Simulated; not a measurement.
# KMgF3: Wannier inputs, tried as typed

Aim: run 1 Wannier input for KMgF3 as typed, and read from each log whether it ends well.

Program: an electronic-structure code. Level of theory: plane waves, PAW; settings as the input shows. These are calculated values, not measurements.

2 further runs of the same task are left out: 2 that didn't finish.

**1. The system as given**

It takes space group Pm-3m (No. 221, cubic). The conventional cell has a = 3.980 Å, b = 3.980 Å, c = 3.980 Å, α = 90.00°, β = 90.00°, γ = 90.00°. K (site symmetry m-3m) has 12 F at 2.81 Å as nearest neighbours. Mg (site symmetry m-3m) is surrounded by 6 F at 1.99 Å. F (site symmetry 4/mmm) is surrounded by 2 Mg at 1.99 Å and 4 K at 2.81 Å.

As a file:

```cif
data_structure
_symmetry_space_group_name_H-M 'Pm-3m'
_symmetry_Int_Tables_number 221
_cell_length_a 3.9802
_cell_length_b 3.9802
_cell_length_c 3.9802
_cell_angle_alpha 90.000
_cell_angle_beta 90.000
_cell_angle_gamma 90.000
_cell_volume 63.06
loop_
_atom_site_label
_atom_site_type_symbol
_atom_site_symmetry_multiplicity
_atom_site_Wyckoff_symbol
_atom_site_fract_x
_atom_site_fract_y
_atom_site_fract_z
_atom_site_occupancy
K1 K 1 b 0.50000 0.50000 0.50000 1
Mg1 Mg 1 a 0.00000 0.00000 0.00000 1
F1 F 3 d 0.50000 0.00000 0.00000 1
```

The cell was relaxed beforehand with r2SCAN; those runs aren't shown.

**2. Run 1**

The input, input.yaml:

```yaml
crystal:
  lattice:
    - [3.9802355555, 0.0, 0.0]
    - [0.0, 3.9802355555, 0.0]
    - [0.0, 0.0, 3.9802355555]
  atoms:
    - { symbol: K, position: [0.5, 0.5, 0.5] }
    - { symbol: Mg, position: [0.0, 0.0, 0.0] }
    - { symbol: F, position: [0.5, 0.0, 0.0] }
    - { symbol: F, position: [0.0, 0.5, 0.0] }
    - { symbol: F, position: [0.0, 0.0, 0.5] }
kpoints:
  mp_grid: { grid: [6, 6, 6] }
  band_path:
    path:
      - [[0.0, 0.0, 0.0], [-4.706801262304e-51, 0.5, 1.612911193748e-35], [0.5, 0.5, 1.048392275936e-34], [0.0, 0.0, 0.0], [0.5, 0.5, 0.5], [-4.706801262304e-51, 0.5, 1.612911193748e-35]]
      - [[0.5, 0.5, 0.5], [0.5, 0.5, 1.048392275936e-34]]
    npoints: 10
hamiltonian:
  xc: pbe
scf:
  occupations: { method: fixed }
  n_extra_bands: 6
output:
  forces: false
  stress: false
  eigenvalues: true
  wannier:
    kmesh: [4, 4, 4]
    projections: [{ species: K, l: f }]
    minimise: true
    write_hr: true
    conv_tol: 1.0e-08
    max_iter: 1000
```

Run with:

```
$ dft run input.yaml --threads 2 --pin off --max-ram 29491MiB --backend cpu --events-out ev --progress --plain --runs-dir out
```

Output:

```text
Error: inconsistent input (output.wannier.projections): the file of K doesn't list 4f, and it can't be added: PBE doesn't bind the shell 4f of the free atom, whose level lies at +0.87 eV. Type an atom or ion with it (hamiltonian.pseudopotentials.projection_atoms), take another file or name another shell
```

It took 0.08 s on 2 threads of AMD EPYC 7R13 (Zen 3), shared host; peak memory 0.082 GiB.

**Diagnosis.** The program refused the input. F orbitals are asked of an element that binds none here. Cure: project on valence shells.

**3. How the runs ended**

| run | settings | ended | fault | time |
| --- | --- | --- | --- | --- |
| 1 | PBE, 7 functions, 4×4×4 | refused | f orbitals are asked of an element that binds none here | 0.08 s |

In words: 1 refused. No run passed without a fault or warning, so no result is quoted.
